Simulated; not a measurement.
# BGePH (doublet): PBE, r2SCAN, PBE0, B3LYP, r2SCANh, wB97M-V, B2PLYP, RPA-PBE over vertical spin and charge gaps, cc-pVTZ, part 2 of 3

Gaussian basis; cc-pVTZ, all electrons in the functionals, frozen cores in the correlation of double hybrids and RPA. Earlier steps stand in the parts before.

**13. PBE0, charge 1, triplet**

in.yaml reads:

```yaml
crystal:
  periodic: [false, false, false]
  atoms:
    - {symbol: B, position_ang: [0.000018, -0.243966, 1.173147]}
    - {symbol: Ge, position_ang: [0.000018, 0.105928, -0.709609]}
    - {symbol: P, position_ang: [0.000010, -0.038223, -2.741853]}
    - {symbol: H, position_ang: [-0.000047, 0.176261, 2.278315]}
basis:
  gaussian: {orbitals: cc-pVTZ}
total_charge: 1
magnetization: {spin_polarized: true, initial_magnetization: 2}
hamiltonian: {xc: {name: PBE0}}
output: {orbitals: {seedname: orbitals}}
```

Launch:

```sh
$ dft run in.yaml --threads 2 --pin off --events-out ev --progress --plain --max-ram 24576MiB --backend cuda --devices 0, --max-vram 18GiB
```

The program printed (excerpt; [...] marks lines left out):

```text
Functional definition: PBE0
  name "PBE0"
  cite "Adamo & Barone, J. Chem. Phys. 110, 6158 (1999) doi:10.1063/1.478522"
  cite "Perdew, Burke & Ernzerhof, Phys. Rev. Lett. 77, 3865 (1996) doi:10.1103/PhysRevLett.77.3865"
  parent pbe
[...]
970 factors; their error is unknown
[...]
mean field -66477.00843042 eV, -2442.9850000833 hartree, gradient 4.9e-6 eV, S^2 2.016206; 6 other end points of the search recorded, 0 dependent functions left out
reference -66477.00845695 eV, -2442.9850010581 hartree; 27, 25 occupied and 94, 96 virtual orbitals, 970 factors
Total energy: -66477.00845695 eV, -2442.9850010581 hartree
```

Wall time 7.5 s (1 × H100 (card shared with other runs) with 2 threads of AMD EPYC 7R13, shared host); peak host memory 0.81 GiB.

From the report: ⟨S²⟩ of the determinant 2.016 (pure triplet: 2.00).

From charge 0, doublet: +840.2 kJ/mol.

**14. B3LYP, charge 0, doublet**

in.yaml: that of step 13 with these lines changed.

```diff
@@ -9,5 +9,3 @@
   gaussian: {orbitals: cc-pVTZ}
-total_charge: 1
-magnetization: {spin_polarized: true, initial_magnetization: 2}
-hamiltonian: {xc: {name: PBE0}}
-output: {orbitals: {seedname: orbitals}}
+magnetization: {spin_polarized: true, initial_magnetization: 1}
+hamiltonian: {xc: {name: B3LYP}}
```

The command is unchanged.

The program printed (excerpt; [...] marks lines left out):

```text
Functional definition: B3LYP
  name "B3LYP"
  cite "Stephens, Devlin, Chabalowski & Frisch, J. Phys. Chem. 98, 11623 (1994) doi:10.1021/j100096a001"
  cite "Becke, Phys. Rev. A 38, 3098 (1988) doi:10.1103/PhysRevA.38.3098"
  cite "Lee, Yang & Parr, Phys. Rev. B 37, 785 (1988) doi:10.1103/PhysRevB.37.785"
  cite "Vosko, Wilk & Nusair, Can. J. Phys. 58, 1200 (1980) doi:10.1139/p80-159"
[...]
954 factors; their error is unknown
[...]
mean field -66499.30095606 eV, -2443.8042352901 hartree, gradient 1.6e-5 eV, S^2 0.781422; 7 other end points of the search recorded, 0 dependent functions left out
reference -66499.30117337 eV, -2443.8042432763 hartree; 27, 26 occupied and 94, 95 virtual orbitals, 954 factors
Total energy: -66499.30117337 eV, -2443.8042432763 hartree
```

Run time: 13 s. Hardware: 1 × H100 (card shared with other runs) with 2 threads of AMD EPYC 7R13, shared host; peak host memory 0.8 GiB.

From the report: ⟨S²⟩ of the determinant 0.781 (pure doublet: 0.75).

**15. B3LYP, charge 0, quartet**

in.yaml: that of step 14 with these lines changed.

```diff
@@ -9,3 +9,3 @@
   gaussian: {orbitals: cc-pVTZ}
-magnetization: {spin_polarized: true, initial_magnetization: 1}
+magnetization: {spin_polarized: true, initial_magnetization: 3}
 hamiltonian: {xc: {name: B3LYP}}
```

The command is unchanged.

The program printed (excerpt; [...] marks lines left out):

```text
Functional definition: B3LYP
  name "B3LYP"
  cite "Stephens, Devlin, Chabalowski & Frisch, J. Phys. Chem. 98, 11623 (1994) doi:10.1021/j100096a001"
  cite "Becke, Phys. Rev. A 38, 3098 (1988) doi:10.1103/PhysRevA.38.3098"
  cite "Lee, Yang & Parr, Phys. Rev. B 37, 785 (1988) doi:10.1103/PhysRevB.37.785"
  cite "Vosko, Wilk & Nusair, Can. J. Phys. 58, 1200 (1980) doi:10.1139/p80-159"
[...]
954 factors; their error is unknown
[...]
mean field -66498.20023580 eV, -2443.7637845668 hartree, gradient 1.3e-6 eV, S^2 3.774185; 4 other end points of the search recorded, 0 dependent functions left out
reference -66498.20045543 eV, -2443.7637926377 hartree; 28, 25 occupied and 93, 96 virtual orbitals, 954 factors
Total energy: -66498.20045543 eV, -2443.7637926377 hartree
```

Wall time 14 s (1 × H100 (card shared with other runs) with 2 threads of AMD EPYC 7R13, shared host); peak host memory 0.8 GiB.

From the report: ⟨S²⟩ of the determinant 3.774 (pure quartet: 3.75).

From charge 0, doublet: +106.2 kJ/mol.

**16. B3LYP, charge 1, singlet**

in.yaml: that of step 15 with these lines changed.

```diff
@@ -9,3 +9,4 @@
   gaussian: {orbitals: cc-pVTZ}
-magnetization: {spin_polarized: true, initial_magnetization: 3}
+total_charge: 1
+magnetization: {spin_polarized: true, initial_magnetization: 0}
 hamiltonian: {xc: {name: B3LYP}}
```

Launch:

```sh
$ dft run in.yaml --threads 1 --pin off --events-out ev --progress --plain --max-ram 4096MiB --backend cpu
```

The program printed (excerpt; [...] marks lines left out):

```text
Functional definition: B3LYP
  name "B3LYP"
  cite "Stephens, Devlin, Chabalowski & Frisch, J. Phys. Chem. 98, 11623 (1994) doi:10.1021/j100096a001"
  cite "Becke, Phys. Rev. A 38, 3098 (1988) doi:10.1103/PhysRevA.38.3098"
  cite "Lee, Yang & Parr, Phys. Rev. B 37, 785 (1988) doi:10.1103/PhysRevB.37.785"
  cite "Vosko, Wilk & Nusair, Can. J. Phys. 58, 1200 (1980) doi:10.1139/p80-159"
[...]
954 factors; their error is unknown
[...]
mean field -66491.21372377 eV, -2443.5070349851 hartree, gradient 1.9e-5 eV, S^2 0.527430; 9 other end points of the search recorded, 0 dependent functions left out
reference -66491.21393551 eV, -2443.5070427665 hartree; 26, 26 occupied and 95, 95 virtual orbitals, 954 factors
Total energy: -66491.21393551 eV, -2443.5070427665 hartree
```

Wall time 25 s (1 thread of AMD EPYC 7R13, shared host); peak memory 0.43 GiB.

From the report: ⟨S²⟩ of the determinant 0.527 (pure singlet: 0.00). The determinant of B3LYP (⟨S²⟩ 0.53) is far from a pure spin state, so its energy mixes those of several spin states; that is harmless only where they are near-degenerate.

From charge 0, doublet: +780.3 kJ/mol.

**17. B3LYP, charge 1, triplet**

in.yaml: that of step 16 with these lines changed.

```diff
@@ -10,3 +10,3 @@
 total_charge: 1
-magnetization: {spin_polarized: true, initial_magnetization: 0}
+magnetization: {spin_polarized: true, initial_magnetization: 2}
 hamiltonian: {xc: {name: B3LYP}}
```

Launch:

```sh
$ dft run in.yaml --threads 2 --pin off --events-out ev --progress --plain --max-ram 24576MiB --backend cuda --devices 0, --max-vram 18GiB
```

The program printed (excerpt; [...] marks lines left out):

```text
Functional definition: B3LYP
  name "B3LYP"
  cite "Stephens, Devlin, Chabalowski & Frisch, J. Phys. Chem. 98, 11623 (1994) doi:10.1021/j100096a001"
  cite "Becke, Phys. Rev. A 38, 3098 (1988) doi:10.1103/PhysRevA.38.3098"
  cite "Lee, Yang & Parr, Phys. Rev. B 37, 785 (1988) doi:10.1103/PhysRevB.37.785"
  cite "Vosko, Wilk & Nusair, Can. J. Phys. 58, 1200 (1980) doi:10.1139/p80-159"
[...]
954 factors; their error is unknown
[...]
mean field -66490.52995944 eV, -2443.4819071097 hartree, gradient 9.5e-6 eV, S^2 2.010539; 7 other end points of the search recorded, 0 dependent functions left out
reference -66490.53017393 eV, -2443.4819149917 hartree; 27, 25 occupied and 94, 96 virtual orbitals, 954 factors
Total energy: -66490.53017393 eV, -2443.4819149917 hartree
```

Wall time 7.5 s (1 × H100 (card shared with other runs) with 2 threads of AMD EPYC 7R13, shared host); peak host memory 0.81 GiB.

From the report: ⟨S²⟩ of the determinant 2.011 (pure triplet: 2.00).

From charge 0, doublet: +846.3 kJ/mol.

**18. r2SCANh, charge 0, doublet**

in.yaml: that of step 17 with these lines changed.

```diff
@@ -9,4 +9,3 @@
   gaussian: {orbitals: cc-pVTZ}
-total_charge: 1
-magnetization: {spin_polarized: true, initial_magnetization: 2}
-hamiltonian: {xc: {name: B3LYP}}
+magnetization: {spin_polarized: true, initial_magnetization: 1}
+hamiltonian: {xc: {name: r2SCANh}}
```

Same command.

The program printed (excerpt; [...] marks lines left out):

```text
Functional definition: r2SCANh
  name "r2SCANh"
  cite "Bursch, Neugebauer, Ehlert & Grimme, J. Chem. Phys. 156, 134105 (2022) doi:10.1063/5.0086040"
  cite "Furness, Kaplan, Ning, Perdew & Sun, J. Phys. Chem. Lett. 11, 8208 (2020) doi:10.1021/acs.jpclett.0c02405"
  cite "Furness, Kaplan, Ning, Perdew & Sun, J. Phys. Chem. Lett. 11, 9248 (2020) doi:10.1021/acs.jpclett.0c03077"
  parent r2scan
[...]
934 factors; their error is unknown
[...]
mean field -66495.74830105 eV, -2443.6736776267 hartree, gradient 9.4e-6 eV, S^2 0.920102; 7 other end points of the search recorded, 0 dependent functions left out
reference -66495.74831225 eV, -2443.6736780381 hartree; 27, 26 occupied and 94, 95 virtual orbitals, 934 factors
Total energy: -66495.74831225 eV, -2443.6736780381 hartree
```

Run time: 15 s. Hardware: 1 × H100 (card shared with other runs) with 2 threads of AMD EPYC 7R13, shared host; peak host memory 0.84 GiB.

From the report: ⟨S²⟩ of the determinant 0.920 (pure doublet: 0.75).

**19. r2SCANh, charge 1, triplet**

in.yaml: that of step 18 with these lines changed.

```diff
@@ -9,3 +9,4 @@
   gaussian: {orbitals: cc-pVTZ}
-magnetization: {spin_polarized: true, initial_magnetization: 1}
+total_charge: 1
+magnetization: {spin_polarized: true, initial_magnetization: 2}
 hamiltonian: {xc: {name: r2SCANh}}
```

The command is unchanged.

The program printed (excerpt; [...] marks lines left out):

```text
Functional definition: r2SCANh
  name "r2SCANh"
  cite "Bursch, Neugebauer, Ehlert & Grimme, J. Chem. Phys. 156, 134105 (2022) doi:10.1063/5.0086040"
  cite "Furness, Kaplan, Ning, Perdew & Sun, J. Phys. Chem. Lett. 11, 8208 (2020) doi:10.1021/acs.jpclett.0c02405"
  cite "Furness, Kaplan, Ning, Perdew & Sun, J. Phys. Chem. Lett. 11, 9248 (2020) doi:10.1021/acs.jpclett.0c03077"
  parent r2scan
[...]
934 factors; their error is unknown
[...]
mean field -66487.00353613 eV, -2443.3523134432 hartree, gradient 8.4e-6 eV, S^2 2.045159; 7 other end points of the search recorded, 0 dependent functions left out
reference -66487.00354834 eV, -2443.3523138919 hartree; 27, 25 occupied and 94, 96 virtual orbitals, 934 factors
Total energy: -66487.00354834 eV, -2443.3523138919 hartree
```

Run time: 8.5 s. Hardware: 1 × H100 (card shared with other runs) with 2 threads of AMD EPYC 7R13, shared host; peak host memory 0.84 GiB.

From the report: ⟨S²⟩ of the determinant 2.045 (pure triplet: 2.00).

From charge 0, doublet: +843.7 kJ/mol.

**20. wB97M-V, charge 0, doublet**

in.yaml: that of step 19 with these lines changed.

```diff
@@ -9,4 +9,4 @@
   gaussian: {orbitals: cc-pVTZ}
-total_charge: 1
-magnetization: {spin_polarized: true, initial_magnetization: 2}
-hamiltonian: {xc: {name: r2SCANh}}
+magnetization: {spin_polarized: true, initial_magnetization: 1}
+hamiltonian: {xc: {name: wB97M-V}}
+output: {forces: true, orbitals: {seedname: orbitals}}
```

The command is unchanged.

The program printed:

```text
Functional definition: wB97M-V
  name "wB97M-V"
  cite "Mardirossian & Head-Gordon, J. Chem. Phys. 144, 214110 (2016) doi:10.1063/1.4952647"
  cite "Becke, J. Chem. Phys. 107, 8554 (1997) doi:10.1063/1.475007"
  cite "Vydrov & Van Voorhis, J. Chem. Phys. 133, 244103 (2010) doi:10.1063/1.3521275"
  # Of w^i u^j: cxij and so on, Table III.
  parameter omega = 0.3/bohr
  parameter cx = 0.15
  parameter cx01 = 1.007
  parameter cx10 = 0.259
  parameter css00 = 0.443
  parameter css04 = -1.437
  parameter css10 = -4.535
  parameter css20 = -3.390
  parameter css43 = 4.278
  parameter cos00 = 1.000
  parameter cos10 = 1.358
  parameter cos20 = 2.924
  parameter cos21 = -8.812
  parameter cos60 = -1.390
  parameter cos61 = 9.142
  parameter b = 6.0
  parameter c = 0.01
  gx(w, u) = 1 - cx + cx01*u + cx10*w
  gss(w, u) = css00 + css04*u^4 + css10*w + css20*w^2 + css43*w^4*u^3
  gos(w, u) = cos00 + cos10*w + (cos20 + cos21*u)*w^2 + (cos60 + cos61*u)*w^6
  exchange = spin_sum(e_x_unif_sr(omega)*gx(b97_w, b97_u_x)) + cx*exact_x_sr(omega) + exact_x_lr(omega)
  correlation = spin_sum(e_c_pw_mod_same_spin*gss(b97_w, b97_u_same))
      + integral(e_c_pw_mod_opposite_spin*gos(b97_w_opposite, b97_u_opposite)) + vv10(b, c)
944 factors; their error is unknown
175 factors; integrals over basis functions are off by at most 1.0e-4 eV
mean field evaluation 1: about -66491.6424 eV, gradient 1.3e1 eV
mean field evaluation 2: about -66490.6175 eV, gradient 1.9e1 eV
mean field evaluation 4: about -66492.8743 eV, gradient 1.3e0 eV
mean field evaluation 8: about -66493.0699 eV, gradient 2.4e-1 eV
mean field evaluation 16: about -66493.0707 eV, gradient 1.8e-2 eV
mean field evaluation 32: about -66493.0715 eV, gradient 3.2e-7 eV
mean field -66493.07149360 eV, -2443.5753067672 hartree, gradient 4.1e-7 eV, S^2 0.823194; 6 other end points of the search recorded, 0 dependent functions left out
the calculation of the forces begins
reference -66493.07153124 eV, -2443.5753081506 hartree; 27, 26 occupied and 94, 95 virtual orbitals, 944 factors
Total energy: -66493.07153124 eV, -2443.5753081506 hartree
Atom 0 at     0.000018    -0.243966     1.173147 Å, force    -0.000016     0.076794     0.209774 eV/Å
Atom 1 at     0.000018     0.105928    -0.709609 Å, force    -0.000014    -0.000758    -0.469900 eV/Å
Atom 2 at     0.000010    -0.038223    -2.741853 Å, force     0.000010     0.014217     0.461000 eV/Å
Atom 3 at    -0.000047     0.176261     2.278315 Å, force     0.000020    -0.090254    -0.200875 eV/Å
Dipole moment:    -0.000003     0.033361     0.452177 e Å
```

It took 30 s on 1 × H100 (card shared with other runs) with 2 threads of AMD EPYC 7R13, shared host; peak host memory 0.9 GiB.

From the report: ⟨S²⟩ of the determinant 0.823 (pure doublet: 0.75).

**21. wB97M-V, charge 0, quartet**

in.yaml: that of step 20 with these lines changed.

```diff
@@ -9,4 +9,4 @@
   gaussian: {orbitals: cc-pVTZ}
-magnetization: {spin_polarized: true, initial_magnetization: 1}
+magnetization: {spin_polarized: true, initial_magnetization: 3}
 hamiltonian: {xc: {name: wB97M-V}}
-output: {forces: true, orbitals: {seedname: orbitals}}
+output: {orbitals: {seedname: orbitals}}
```

Launched as before.

The program printed (excerpt; [...] marks lines left out):

```text
Functional definition: wB97M-V
  name "wB97M-V"
  cite "Mardirossian & Head-Gordon, J. Chem. Phys. 144, 214110 (2016) doi:10.1063/1.4952647"
  cite "Becke, J. Chem. Phys. 107, 8554 (1997) doi:10.1063/1.475007"
  cite "Vydrov & Van Voorhis, J. Chem. Phys. 133, 244103 (2010) doi:10.1063/1.3521275"
  # Of w^i u^j: cxij and so on, Table III.
[...]
  gx(w, u) = 1 - cx + cx01*u + cx10*w
[...]
      + integral(e_c_pw_mod_opposite_spin*gos(b97_w_opposite, b97_u_opposite)) + vv10(b, c)
944 factors; their error is unknown
175 factors; integrals over basis functions are off by at most 1.0e-4 eV
[...]
mean field -66492.13682703 eV, -2443.5409584041 hartree, gradient 6.1e-6 eV, S^2 3.781675; 3 other end points of the search recorded, 0 dependent functions left out
reference -66492.13686427 eV, -2443.5409597727 hartree; 28, 25 occupied and 93, 96 virtual orbitals, 944 factors
Total energy: -66492.13686427 eV, -2443.5409597727 hartree
```

Run time: 20 s. Hardware: 1 × H100 (card shared with other runs) with 2 threads of AMD EPYC 7R13, shared host; peak host memory 0.91 GiB.

From the report: ⟨S²⟩ of the determinant 3.782 (pure quartet: 3.75).

From charge 0, doublet: +90.2 kJ/mol.

**22. wB97M-V, charge 1, singlet**

in.yaml: that of step 21 with these lines changed.

```diff
@@ -9,4 +9,5 @@
   gaussian: {orbitals: cc-pVTZ}
-magnetization: {spin_polarized: true, initial_magnetization: 3}
+total_charge: 1
+magnetization: {spin_polarized: true, initial_magnetization: 0}
 hamiltonian: {xc: {name: wB97M-V}}
-output: {orbitals: {seedname: orbitals}}
+output: {forces: true, orbitals: {seedname: orbitals}}
```

Launch:

```sh
$ dft run in.yaml --threads 1 --pin off --events-out ev --progress --plain --max-ram 4096MiB --backend cpu
```

The program printed:

```text
Functional definition: wB97M-V
  name "wB97M-V"
  cite "Mardirossian & Head-Gordon, J. Chem. Phys. 144, 214110 (2016) doi:10.1063/1.4952647"
  cite "Becke, J. Chem. Phys. 107, 8554 (1997) doi:10.1063/1.475007"
  cite "Vydrov & Van Voorhis, J. Chem. Phys. 133, 244103 (2010) doi:10.1063/1.3521275"
  # Of w^i u^j: cxij and so on, Table III.
  parameter omega = 0.3/bohr
  parameter cx = 0.15
  parameter cx01 = 1.007
  parameter cx10 = 0.259
  parameter css00 = 0.443
  parameter css04 = -1.437
  parameter css10 = -4.535
  parameter css20 = -3.390
  parameter css43 = 4.278
  parameter cos00 = 1.000
  parameter cos10 = 1.358
  parameter cos20 = 2.924
  parameter cos21 = -8.812
  parameter cos60 = -1.390
  parameter cos61 = 9.142
  parameter b = 6.0
  parameter c = 0.01
  gx(w, u) = 1 - cx + cx01*u + cx10*w
  gss(w, u) = css00 + css04*u^4 + css10*w + css20*w^2 + css43*w^4*u^3
  gos(w, u) = cos00 + cos10*w + (cos20 + cos21*u)*w^2 + (cos60 + cos61*u)*w^6
  exchange = spin_sum(e_x_unif_sr(omega)*gx(b97_w, b97_u_x)) + cx*exact_x_sr(omega) + exact_x_lr(omega)
  correlation = spin_sum(e_c_pw_mod_same_spin*gss(b97_w, b97_u_same))
      + integral(e_c_pw_mod_opposite_spin*gos(b97_w_opposite, b97_u_opposite)) + vv10(b, c)
944 factors; their error is unknown
175 factors; integrals over basis functions are off by at most 1.0e-4 eV
mean field evaluation 1: about -66482.1105 eV, gradient 1.8e1 eV
mean field evaluation 2: about -66471.8506 eV, gradient 4.3e1 eV
mean field evaluation 4: about -66484.6757 eV, gradient 1.5e0 eV
mean field evaluation 8: about -66484.6963 eV, gradient 1.1e-1 eV
mean field evaluation 16: about -66484.8576 eV, gradient 8.7e-3 eV
mean field evaluation 32: about -66484.8706 eV, gradient 4.9e-1 eV
mean field evaluation 64: about -66484.9384 eV, gradient 9.0e-2 eV
mean field evaluation 96: about -66485.0721 eV, gradient 7.0e-1 eV
mean field -66485.10086313 eV, -2443.2823914999 hartree, gradient 2.2e-5 eV, S^2 0.872878; 14 other end points of the search recorded, 0 dependent functions left out
the calculation of the forces begins
reference -66485.10090281 eV, -2443.2823929581 hartree; 26, 26 occupied and 95, 95 virtual orbitals, 944 factors
Total energy: -66485.10090281 eV, -2443.2823929581 hartree
Atom 0 at     0.000018    -0.243966     1.173147 Å, force    -0.000105     1.002315    -0.056107 eV/Å
Atom 1 at     0.000018     0.105928    -0.709609 Å, force     0.000032    -0.290415     1.194355 eV/Å
Atom 2 at     0.000010    -0.038223    -2.741853 Å, force     0.000001    -0.081260    -1.064763 eV/Å
Atom 3 at    -0.000047     0.176261     2.278315 Å, force     0.000072    -0.630640    -0.073484 eV/Å
Dipole moment:     0.000003    -0.119137     0.599250 e Å
```

It took 1.7 min on 1 thread of AMD EPYC 7R13, shared host; peak memory 0.62 GiB.

From the report: ⟨S²⟩ of the determinant 0.873 (pure singlet: 0.00). The determinant of wB97M-V (⟨S²⟩ 0.87) is far from a pure spin state, so its energy mixes those of several spin states; that is harmless only where they are near-degenerate.

From charge 0, doublet: +769.0 kJ/mol.

**23. wB97M-V, charge 1, triplet**

in.yaml: that of step 22 with these lines changed.

```diff
@@ -10,4 +10,4 @@
 total_charge: 1
-magnetization: {spin_polarized: true, initial_magnetization: 0}
+magnetization: {spin_polarized: true, initial_magnetization: 2}
 hamiltonian: {xc: {name: wB97M-V}}
-output: {forces: true, orbitals: {seedname: orbitals}}
+output: {orbitals: {seedname: orbitals}}
```

Launch:

```sh
$ dft run in.yaml --threads 2 --pin off --events-out ev --progress --plain --max-ram 24576MiB --backend cuda --devices 0, --max-vram 18GiB
```

The program printed (excerpt; [...] marks lines left out):

```text
Functional definition: wB97M-V
  name "wB97M-V"
  cite "Mardirossian & Head-Gordon, J. Chem. Phys. 144, 214110 (2016) doi:10.1063/1.4952647"
  cite "Becke, J. Chem. Phys. 107, 8554 (1997) doi:10.1063/1.475007"
  cite "Vydrov & Van Voorhis, J. Chem. Phys. 133, 244103 (2010) doi:10.1063/1.3521275"
  # Of w^i u^j: cxij and so on, Table III.
[...]
  gx(w, u) = 1 - cx + cx01*u + cx10*w
[...]
      + integral(e_c_pw_mod_opposite_spin*gos(b97_w_opposite, b97_u_opposite)) + vv10(b, c)
944 factors; their error is unknown
175 factors; integrals over basis functions are off by at most 1.0e-4 eV
[...]
mean field -66484.46064858 eV, -2443.2588640495 hartree, gradient 5.9e-6 eV, S^2 2.019802; 6 other end points of the search recorded, 0 dependent functions left out
reference -66484.46068840 eV, -2443.2588655127 hartree; 27, 25 occupied and 94, 96 virtual orbitals, 944 factors
Total energy: -66484.46068840 eV, -2443.2588655127 hartree
```

Run time: 13 s. Hardware: 1 × H100 (card shared with other runs) with 2 threads of AMD EPYC 7R13, shared host; peak host memory 0.9 GiB.

From the report: ⟨S²⟩ of the determinant 2.020 (pure triplet: 2.00).

From charge 0, doublet: +830.8 kJ/mol.

**24. B2PLYP, charge 0, doublet**

in.yaml: that of step 23 with these lines changed.

```diff
@@ -9,5 +9,4 @@
   gaussian: {orbitals: cc-pVTZ}
-total_charge: 1
-magnetization: {spin_polarized: true, initial_magnetization: 2}
-hamiltonian: {xc: {name: wB97M-V}}
-output: {orbitals: {seedname: orbitals}}
+magnetization: {spin_polarized: true, initial_magnetization: 1}
+hamiltonian: {xc: {name: B2PLYP}}
+correlation: {electrons: outside_noble_gas}
```

Same command.

The program printed (excerpt; [...] marks lines left out):

```text
Functional definition: B2PLYP
  name "B2PLYP"
  cite "Grimme, J. Chem. Phys. 124, 034108 (2006) doi:10.1063/1.2148954"
  cite "Becke, Phys. Rev. A 38, 3098 (1988) doi:10.1103/PhysRevA.38.3098"
  cite "Lee, Yang & Parr, Phys. Rev. B 37, 785 (1988) doi:10.1103/PhysRevB.37.785"
[...]
738 factors; integrals over basis functions are off by at most 9.6e-4 eV
[...]
mean field -66479.15885752 eV, -2443.0640268216 hartree, gradient 2.9e-6 eV, S^2 1.149694; 8 other end points of the search recorded, 0 dependent functions left out
20 core orbitals not correlated: weight in the atoms' cores, before any rotation towards them, 0.998 or more for the frozen orbitals, at most 0.001 for the correlated occupied ones
reference -66479.15899620 eV, -2443.0640319180 hartree; 7, 6 occupied and 94, 95 virtual orbitals, 738 factors
second order -10.63547984 eV of doubles, -0.00000000 eV of singles
Total energy: -66482.03057576 eV, -2443.1695605203 hartree
```

Run time: 23 s. Hardware: 1 × H100 (card shared with other runs) with 2 threads of AMD EPYC 7R13, shared host; peak host memory 0.79 GiB.

From the report: ⟨S²⟩ of the determinant 1.150 (pure doublet: 0.75).

(Part 2 of 3 ends here.)
